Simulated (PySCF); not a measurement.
# From one method to the next for As³⁺

What do other methods print for As³⁺?

Method: each script names its method and basis; program: PySCF 2.14.0.

## (1) The atom

As³⁺: 1 atom, charge 3, spin multiplicity 1.

## (2) Base script

Contents of input.py:

```python
from pyscf import gto, scf

mol = gto.M(
    atom='As 0 0 0',
    basis='def2-tzvpp',
    charge=3,
    spin=0,
    verbose=4,
)
mf = scf.RHF(mol)
mf.kernel()
mf.analyze()
print('orbital energies (hartree):', mf.mo_energy[..., max(0, mol.nelec[1]-3):mol.nelec[0]+3].round(4))
```

Started as:

```bash
> OMP_NUM_THREADS=1 python input.py
```

Standard output:

```text
PySCF version 2.14.0

[INPUT] verbose = 4
[INPUT] num. atoms = 1
[INPUT] num. electrons = 30
[INPUT] charge = 3
[INPUT] spin (= nelec alpha-beta = 2S) = 0
[INPUT] symmetry False subgroup None
[INPUT] Mole.unit = angstrom
[INPUT] Symbol           X                Y                Z      unit          X                Y                Z       unit  Magmom
[INPUT]  1 As     0.000000000000   0.000000000000   0.000000000000 AA    0.000000000000   0.000000000000   0.000000000000 Bohr   0.0

nuclear repulsion = 0
number of shells = 16
number of NR pGTOs = 103
number of NR cGTOs = 48
basis = def2-tzvpp
ecp = {}

******** <class 'pyscf.scf.hf.RHF'> ********
method = RHF
initial guess = minao
damping factor = 0
level_shift factor = 0
DIIS = <class 'pyscf.scf.diis.CDIIS'>
diis_start_cycle = 1
diis_space = 8
diis_damp = 0
SCF conv_tol = 1e-09
SCF conv_tol_grad = None
SCF max_cycles = 50
direct_scf = True
direct_scf_tol = 1e-13
Set gradient conv threshold to 3.16228e-05
Initial guess from minao.
init E= -2233.11987236451
  HOMO = -0.69258171186534  LUMO = -0.157835140477488  gap/eV = 14.55120
cycle= 1 E= -2232.11376060365  delta_E= 1.01  |g|= 0.52  |ddm|= 1.25
  HOMO = -1.77166410976045  LUMO = -1.04186127649614  gap/eV = 19.85895
cycle= 2 E= -2232.17311389868  delta_E= -0.0594  |g|= 0.28  |ddm|= 1.25
  HOMO = -1.74815246551531  LUMO = -1.01074601252337  gap/eV = 20.06585
cycle= 3 E= -2232.17824322877  delta_E= -0.00513  |g|= 0.0281  |ddm|= 0.177
  HOMO = -1.74107287201248  LUMO = -0.996250819035506  gap/eV = 20.26764
cycle= 4 E= -2232.17855841966  delta_E= -0.000315  |g|= 0.00391  |ddm|= 0.123
  HOMO = -1.74071300126939  LUMO = -0.995807959024428  gap/eV = 20.26990
cycle= 5 E= -2232.17856128659  delta_E= -2.87e-06  |g|= 0.000137  |ddm|= 0.0107
  HOMO = -1.74073567610123  LUMO = -0.995777545976381  gap/eV = 20.27134
cycle= 6 E= -2232.17856128911  delta_E= -2.51e-09  |g|= 6.67e-06  |ddm|= 0.00015
  HOMO = -1.74073531010202  LUMO = -0.995777348967748  gap/eV = 20.27134
cycle= 7 E= -2232.17856128911  delta_E= -5e-12  |g|= 1.59e-07  |ddm|= 6.36e-06
  HOMO = -1.74073527846306  LUMO = -0.995777359411316  gap/eV = 20.27134
Extra cycle  E= -2232.17856128911  delta_E= 4.55e-13  |g|= 3.55e-08  |ddm|= 2.27e-07
converged SCF energy = -2232.17856128911
**** SCF Summaries ****
Total Energy =                       -2232.178561289110348
Nuclear Repulsion Energy =               0.000000000000000
One-electron Energy =                -3073.993444454729797
Two-electron Energy =                  841.814883165619449
Two-electron Coulomb Energy =          922.419369366939804
DFT Exchange-Correlation Energy =      -80.604486201320356
HOMO-LUMO gap [eV] =                    20.271337503973044
**** MO energy ****
MO #1   energy= -433.886909063997  occ= 2
MO #2   energy= -57.5939572213424  occ= 2
MO #3   energy= -51.4374415438064  occ= 2
MO #4   energy= -51.4374415438063  occ= 2
MO #5   energy= -51.4374415438061  occ= 2
MO #6   energy= -9.30212777321129  occ= 2
MO #7   energy= -7.14712241068599  occ= 2
MO #8   energy= -7.14712241068595  occ= 2
MO #9   energy= -7.14712241068594  occ= 2
MO #10  energy= -3.38088365963298  occ= 2
MO #11  energy= -3.38088365963297  occ= 2
MO #12  energy= -3.38088365963296  occ= 2
MO #13  energy= -3.38088365963295  occ= 2
MO #14  energy= -3.38088365963295  occ= 2
MO #15  energy= -1.74073527846306  occ= 2
MO #16  energy= -0.995777359411316 occ= 0
MO #17  energy= -0.995777359411306 occ= 0
MO #18  energy= -0.995777359411303 occ= 0
MO #19  energy= -0.489082156544956 occ= 0
MO #20  energy= -0.489082156544952 occ= 0
MO #21  energy= -0.489082156544943 occ= 0
MO #22  energy= -0.489082156544942 occ= 0
MO #23  energy= -0.489082156544938 occ= 0
MO #24  energy= -0.426563853592422 occ= 0
MO #25  energy= -0.356054280892714 occ= 0
MO #26  energy= -0.356054280892698 occ= 0
MO #27  energy= -0.356054280892674 occ= 0
MO #28  energy= 0.26271967419556   occ= 0
MO #29  energy= 0.262719674195565  occ= 0
MO #30  energy= 0.262719674195582  occ= 0
MO #31  energy= 0.262719674195608  occ= 0
MO #32  energy= 0.262719674195634  occ= 0
MO #33  energy= 0.37181214830603   occ= 0
MO #34  energy= 0.371812148306032  occ= 0
MO #35  energy= 0.371812148306035  occ= 0
MO #36  energy= 0.371812148306037  occ= 0
MO #37  energy= 0.371812148306039  occ= 0
MO #38  energy= 0.371812148306042  occ= 0
MO #39  energy= 0.371812148306048  occ= 0
MO #40  energy= 1.41872165363165   occ= 0
MO #41  energy= 1.41872165363168   occ= 0
MO #42  energy= 1.41872165363185   occ= 0
MO #43  energy= 2.29665937636212   occ= 0
MO #44  energy= 2.29665937636229   occ= 0
MO #45  energy= 2.29665937636233   occ= 0
MO #46  energy= 2.29665937636236   occ= 0
MO #47  energy= 2.29665937636241   occ= 0
MO #48  energy= 4.65405937761386   occ= 0
 ** Mulliken pop on meta-lowdin orthogonal AOs  **
 ** Mulliken pop  **
pop of  0 As 1s           1.99998
pop of  0 As 2s           1.99979
pop of  0 As 3s           1.99863
pop of  0 As 4s           1.96006
pop of  0 As 5s           0.04051
pop of  0 As 6s           0.00104
pop of  0 As 2px          1.99998
pop of  0 As 2py          1.99998
pop of  0 As 2pz          1.99998
pop of  0 As 3px          1.99985
pop of  0 As 3py          1.99985
pop of  0 As 3pz          1.99985
pop of  0 As 4px          0.00006
pop of  0 As 4py          0.00006
pop of  0 As 4pz          0.00006
pop of  0 As 5px          0.00000
pop of  0 As 5py          0.00000
pop of  0 As 5pz          0.00000
pop of  0 As 6px          0.00011
pop of  0 As 6py          0.00011
pop of  0 As 6pz          0.00011
pop of  0 As 3dxy         1.99962
pop of  0 As 3dyz         1.99962
pop of  0 As 3dz^2        1.99962
pop of  0 As 3dxz         1.99962
pop of  0 As 3dx2-y2      1.99962
pop of  0 As 4dxy         0.00031
pop of  0 As 4dyz         0.00031
pop of  0 As 4dz^2        0.00031
pop of  0 As 4dxz         0.00031
pop of  0 As 4dx2-y2      0.00031
pop of  0 As 5dxy         0.00007
pop of  0 As 5dyz         0.00007
pop of  0 As 5dz^2        0.00007
pop of  0 As 5dxz         0.00007
pop of  0 As 5dx2-y2      0.00007
pop of  0 As 6dxy         0.00000
pop of  0 As 6dyz         0.00000
pop of  0 As 6dz^2        0.00000
pop of  0 As 6dxz         0.00000
pop of  0 As 6dx2-y2      0.00000
pop of  0 As 4f-3         0.00000
pop of  0 As 4f-2         0.00000
pop of  0 As 4f-1         0.00000
pop of  0 As 4f+0         0.00000
pop of  0 As 4f+1         0.00000
pop of  0 As 4f+2         0.00000
pop of  0 As 4f+3         0.00000
 ** Mulliken atomic charges  **
charge of    0As =      3.00000

WARN: System has nonzero charge 3; the dipole moment is origin-dependent.
Location of origin: [0. 0. 0.]

Dipole moment(X, Y, Z, Debye):  0.00000, -0.00000,  0.00000
orbital energies (hartree): [-3.3809 -3.3809 -1.7407 -0.9958 -0.9958 -0.9958]
```

It took 0.62 s on 1 thread of Intel Xeon 6975P-C, shared host; peak memory 0.12 GiB.

Base result: E(SCF) = -2232.178561 Eh, 7 cycles.

## (3) SCF alone

Edit 1 changes step after the SCF: analyze → none.

input.py: that of step 2 with these lines changed.

```diff
@@ -11,3 +11,3 @@
 mf.kernel()
-mf.analyze()
+mf.dip_moment()
 print('orbital energies (hartree):', mf.mo_energy[..., max(0, mol.nelec[1]-3):mol.nelec[0]+3].round(4))
```

Started as:

```bash
> OMP_NUM_THREADS=1 python input.py
```

Standard output, shortened:

```text
[lines on the frontier levels of each cycle are left out]
[... 35 set-up lines left out, the same as in an earlier log ...]
init E= -2233.11987236451
cycle= 1 E= -2232.11376060365  delta_E= 1.01  |g|= 0.52  |ddm|= 1.25
cycle= 2 E= -2232.17311389868  delta_E= -0.0594  |g|= 0.28  |ddm|= 1.25
cycle= 3 E= -2232.17824322877  delta_E= -0.00513  |g|= 0.0281  |ddm|= 0.177
cycle= 4 E= -2232.17855841966  delta_E= -0.000315  |g|= 0.00391  |ddm|= 0.123
cycle= 5 E= -2232.17856128659  delta_E= -2.87e-06  |g|= 0.000137  |ddm|= 0.0107
cycle= 6 E= -2232.17856128911  delta_E= -2.51e-09  |g|= 6.67e-06  |ddm|= 0.00015
cycle= 7 E= -2232.17856128911  delta_E= -5e-12  |g|= 1.59e-07  |ddm|= 6.36e-06
Extra cycle  E= -2232.17856128911  delta_E= 4.55e-13  |g|= 3.55e-08  |ddm|= 2.27e-07
converged SCF energy = -2232.17856128911

WARN: System has nonzero charge 3; the dipole moment is origin-dependent.
Location of origin: [0. 0. 0.]

Dipole moment(X, Y, Z, Debye):  0.00000, -0.00000,  0.00000
orbital energies (hartree): [-3.3809 -3.3809 -1.7407 -0.9958 -0.9958 -0.9958]
```

Run time: 0.52 s. Hardware: 1 thread of Intel Xeon 6975P-C, shared host.

This run: E(SCF) = -2232.178561 Eh (no change), 7 cycles.

## (4) M062x (RKS)

Edit 2 changes functional: none (Hartree–Fock) → m062x; SCF type: RHF → RKS.

input.py: that of step 2 with these lines changed.

```diff
@@ -1,2 +1,2 @@
-from pyscf import gto, scf
+from pyscf import gto, dft
 
@@ -9,3 +9,3 @@
 )
-mf = scf.RHF(mol)
+mf = dft.RKS(mol, xc='m062x')
 mf.kernel()
```

Started as:

```bash
> OMP_NUM_THREADS=1 python input.py
```

Standard output:

```text
[... 19 set-up lines left out, the same as in an earlier log ...]
******** <class 'pyscf.dft.rks.RKS'> ********
method = RKS
[... 12 set-up lines left out, the same as in an earlier log ...]
XC library pyscf.dft.libxc version 7.0.0
    S. Lehtola, C. Steigemann, M. J.T. Oliveira, and M. A.L. Marques.,  SoftwareX 7, 1–5 (2018)
XC functionals = m062x
    Y. Zhao and D. G. Truhlar.,  Theor. Chem. Acc. 120, 215 (2008)
    Y. Zhao and D. G. Truhlar.,  Theor. Chem. Acc. 120, 215 (2008)
radial grids:
    Treutler-Ahlrichs [JCP 102, 346 (1995); DOI:10.1063/1.469408] (M4) radial grids
[... 1 set-up line left out, the same as in an earlier log ...]
becke partition: Becke, JCP 88, 2547 (1988); DOI:10.1063/1.454033
pruning grids: <function nwchem_prune>
grids dens level: 3
symmetrized grids: False
atomic radii adjust function: <function treutler_atomic_radii_adjust>
small_rho_cutoff = 0
[... 2 set-up lines left out, the same as in an earlier log ...]
tot grids = 20424
init E= -2234.88844358124
  HOMO = -0.608302134820554  LUMO = -0.188681411025101  gap/eV = 11.41846
cycle= 1 E= -2233.69424428607  delta_E= 1.19  |g|= 0.553  |ddm|=  1.3
  HOMO = -1.72199513648801  LUMO = -1.15635606199367  gap/eV = 15.39182
cycle= 2 E= -2233.76275564349  delta_E= -0.0685  |g|= 0.359  |ddm|= 1.58
  HOMO = -1.68185131218254  LUMO = -1.11604047541537  gap/eV = 15.39650
cycle= 3 E= -2233.77010734765  delta_E= -0.00735  |g|= 0.0311  |ddm|= 0.14
  HOMO = -1.66557968811871  LUMO = -1.09850520465076  gap/eV = 15.43088
cycle= 4 E= -2233.77016384014  delta_E= -5.65e-05  |g|= 0.000397  |ddm|= 0.0164
  HOMO = -1.6654522190212  LUMO = -1.09837412316754  gap/eV = 15.43098
cycle= 5 E= -2233.77016386308  delta_E= -2.29e-08  |g|= 2.43e-05  |ddm|= 0.000892
  HOMO = -1.66544951185294  LUMO = -1.09837119983804  gap/eV = 15.43099
cycle= 6 E= -2233.77016386313  delta_E= -4.46e-11  |g|= 6.26e-07  |ddm|= 2.12e-05
  HOMO = -1.66544949787692  LUMO = -1.09837117143874  gap/eV = 15.43099
Extra cycle  E= -2233.77016386313  delta_E= -5.46e-12  |g|= 3.96e-07  |ddm|= 5.68e-07
converged SCF energy = -2233.77016386313
**** SCF Summaries ****
Total Energy =                       -2233.770163863133348
Nuclear Repulsion Energy =               0.000000000000000
One-electron Energy =                -3073.482814830290863
Two-electron Energy =                  839.712650967157742
Two-electron Coulomb Energy =          921.862075639610907
DFT Exchange-Correlation Energy =      -82.149424672453151
HOMO-LUMO gap [eV] =                    15.430987244284822
**** MO energy ****
MO #1   energy= -429.535843945287  occ= 2
MO #2   energy= -55.9242142322233  occ= 2
MO #3   energy= -50.2150017700142  occ= 2
MO #4   energy= -50.215001770014   occ= 2
MO #5   energy= -50.215001770014   occ= 2
MO #6   energy= -8.57574930021277  occ= 2
MO #7   energy= -6.62080002569123  occ= 2
MO #8   energy= -6.62080002569121  occ= 2
MO #9   energy= -6.6208000256912   occ= 2
MO #10  energy= -3.12541675435967  occ= 2
MO #11  energy= -3.12541675435966  occ= 2
MO #12  energy= -3.12541675435966  occ= 2
MO #13  energy= -3.12541675435966  occ= 2
MO #14  energy= -3.12541675435964  occ= 2
MO #15  energy= -1.66544949787692  occ= 2
MO #16  energy= -1.09837117143874  occ= 0
MO #17  energy= -1.09837117143874  occ= 0
MO #18  energy= -1.09837117143873  occ= 0
MO #19  energy= -0.592272420592912 occ= 0
MO #20  energy= -0.592272420592911 occ= 0
MO #21  energy= -0.592272420592907 occ= 0
MO #22  energy= -0.592272420592907 occ= 0
MO #23  energy= -0.592272420592902 occ= 0
MO #24  energy= -0.517458704928774 occ= 0
MO #25  energy= -0.445119590608211 occ= 0
MO #26  energy= -0.445119590608201 occ= 0
MO #27  energy= -0.445119590608192 occ= 0
MO #28  energy= 0.110659354494305  occ= 0
MO #29  energy= 0.110659354494319  occ= 0
MO #30  energy= 0.110659354494322  occ= 0
MO #31  energy= 0.110659354494329  occ= 0
MO #32  energy= 0.110659354494342  occ= 0
MO #33  energy= 0.197323819209686  occ= 0
MO #34  energy= 0.197323819209707  occ= 0
MO #35  energy= 0.197323819209709  occ= 0
MO #36  energy= 0.197323819209711  occ= 0
MO #37  energy= 0.197323819209714  occ= 0
MO #38  energy= 0.197323819209715  occ= 0
MO #39  energy= 0.19732381920972   occ= 0
MO #40  energy= 1.12947246494723   occ= 0
MO #41  energy= 1.12947246494724   occ= 0
MO #42  energy= 1.12947246494729   occ= 0
MO #43  energy= 1.96614737144641   occ= 0
MO #44  energy= 1.96614737144645   occ= 0
MO #45  energy= 1.96614737144651   occ= 0
MO #46  energy= 1.96614737144653   occ= 0
MO #47  energy= 1.96614737144659   occ= 0
MO #48  energy= 4.23246805206823   occ= 0
 ** Mulliken pop on meta-lowdin orthogonal AOs  **
 ** Mulliken pop  **
pop of  0 As 1s           1.99997
pop of  0 As 2s           1.99964
pop of  0 As 3s           1.99792
pop of  0 As 4s           1.95847
pop of  0 As 5s           0.04227
pop of  0 As 6s           0.00173
pop of  0 As 2px          1.99997
pop of  0 As 2py          1.99997
pop of  0 As 2pz          1.99997
pop of  0 As 3px          1.99980
pop of  0 As 3py          1.99980
pop of  0 As 3pz          1.99980
pop of  0 As 4px          0.00007
pop of  0 As 4py          0.00007
pop of  0 As 4pz          0.00007
pop of  0 As 5px          0.00000
pop of  0 As 5py          0.00000
pop of  0 As 5pz          0.00000
pop of  0 As 6px          0.00016
pop of  0 As 6py          0.00016
pop of  0 As 6pz          0.00016
pop of  0 As 3dxy         1.99972
pop of  0 As 3dyz         1.99972
pop of  0 As 3dz^2        1.99972
pop of  0 As 3dxz         1.99972
pop of  0 As 3dx2-y2      1.99972
pop of  0 As 4dxy         0.00023
pop of  0 As 4dyz         0.00023
pop of  0 As 4dz^2        0.00023
pop of  0 As 4dxz         0.00023
pop of  0 As 4dx2-y2      0.00023
pop of  0 As 5dxy         0.00005
pop of  0 As 5dyz         0.00005
pop of  0 As 5dz^2        0.00005
pop of  0 As 5dxz         0.00005
pop of  0 As 5dx2-y2      0.00005
pop of  0 As 6dxy         0.00000
pop of  0 As 6dyz         0.00000
pop of  0 As 6dz^2        0.00000
pop of  0 As 6dxz         0.00000
pop of  0 As 6dx2-y2      0.00000
pop of  0 As 4f-3         0.00000
pop of  0 As 4f-2         0.00000
pop of  0 As 4f-1         0.00000
pop of  0 As 4f+0         0.00000
pop of  0 As 4f+1         0.00000
pop of  0 As 4f+2         0.00000
pop of  0 As 4f+3         0.00000
 ** Mulliken atomic charges  **
charge of    0As =      3.00000

WARN: System has nonzero charge 3; the dipole moment is origin-dependent.
Location of origin: [0. 0. 0.]

Dipole moment(X, Y, Z, Debye):  0.00000,  0.00000, -0.00000
orbital energies (hartree): [-3.1254 -3.1254 -1.6654 -1.0984 -1.0984 -1.0984]
```

It took 0.94 s on 1 thread of Intel Xeon 6975P-C, shared host; peak memory 0.16 GiB.

This run: E(SCF) = -2233.770164 Eh, 6 cycles.

(Continued in part 2 of 2.)
